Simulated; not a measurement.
**Sn3Se: equation of state with PBEsol**

Crystal: Sn3Se.

```
Sn Se
1.0
     0.00000    3.73314    3.73314
     3.73314    0.00000    3.73314
     3.73314    3.73314    0.00000
Sn Se
3 1
Cartesian
  3.7331 3.7331 3.7331
  5.5997 5.5997 5.5997
  1.8666 1.8666 1.8666
  0.0000 0.0000 0.0000
```

The cell comes from a database or a generator and needn't be the stable form of this composition.

- Program: an electronic-structure code
- Task: equation of state
- Functional: PBEsol
- Potentials or basis: all-electron LAPW, scalar-relativistic
- Basis error allowed: 0.001 eV/atom
- k mesh: 6 × 6 × 6
- Occupations: fermi-dirac, width 0.05 eV
- Spin: no spin polarisation

| Property | Result |
| --- | --- |
| Equilibrium volume | 24.43 Å³/atom (rough: see the caveat) |
| Bulk modulus | 59 GPa (rough) |

Energy against volume, from the lowest point:
```tsv
volume (Å³/atom)	energy (meV/atom)
24.452	0.00
24.973	2.16
25.493	7.91
26.013	16.82
26.533	28.50
27.054	42.65
27.574	58.96
```

All runs of the series together: 44 s on 2 threads of Intel(R) Xeon(R) 6975P-C (Granite Rapids) (shared host).

Caveat: the minimum lies near or beyond the end of the volumes run.
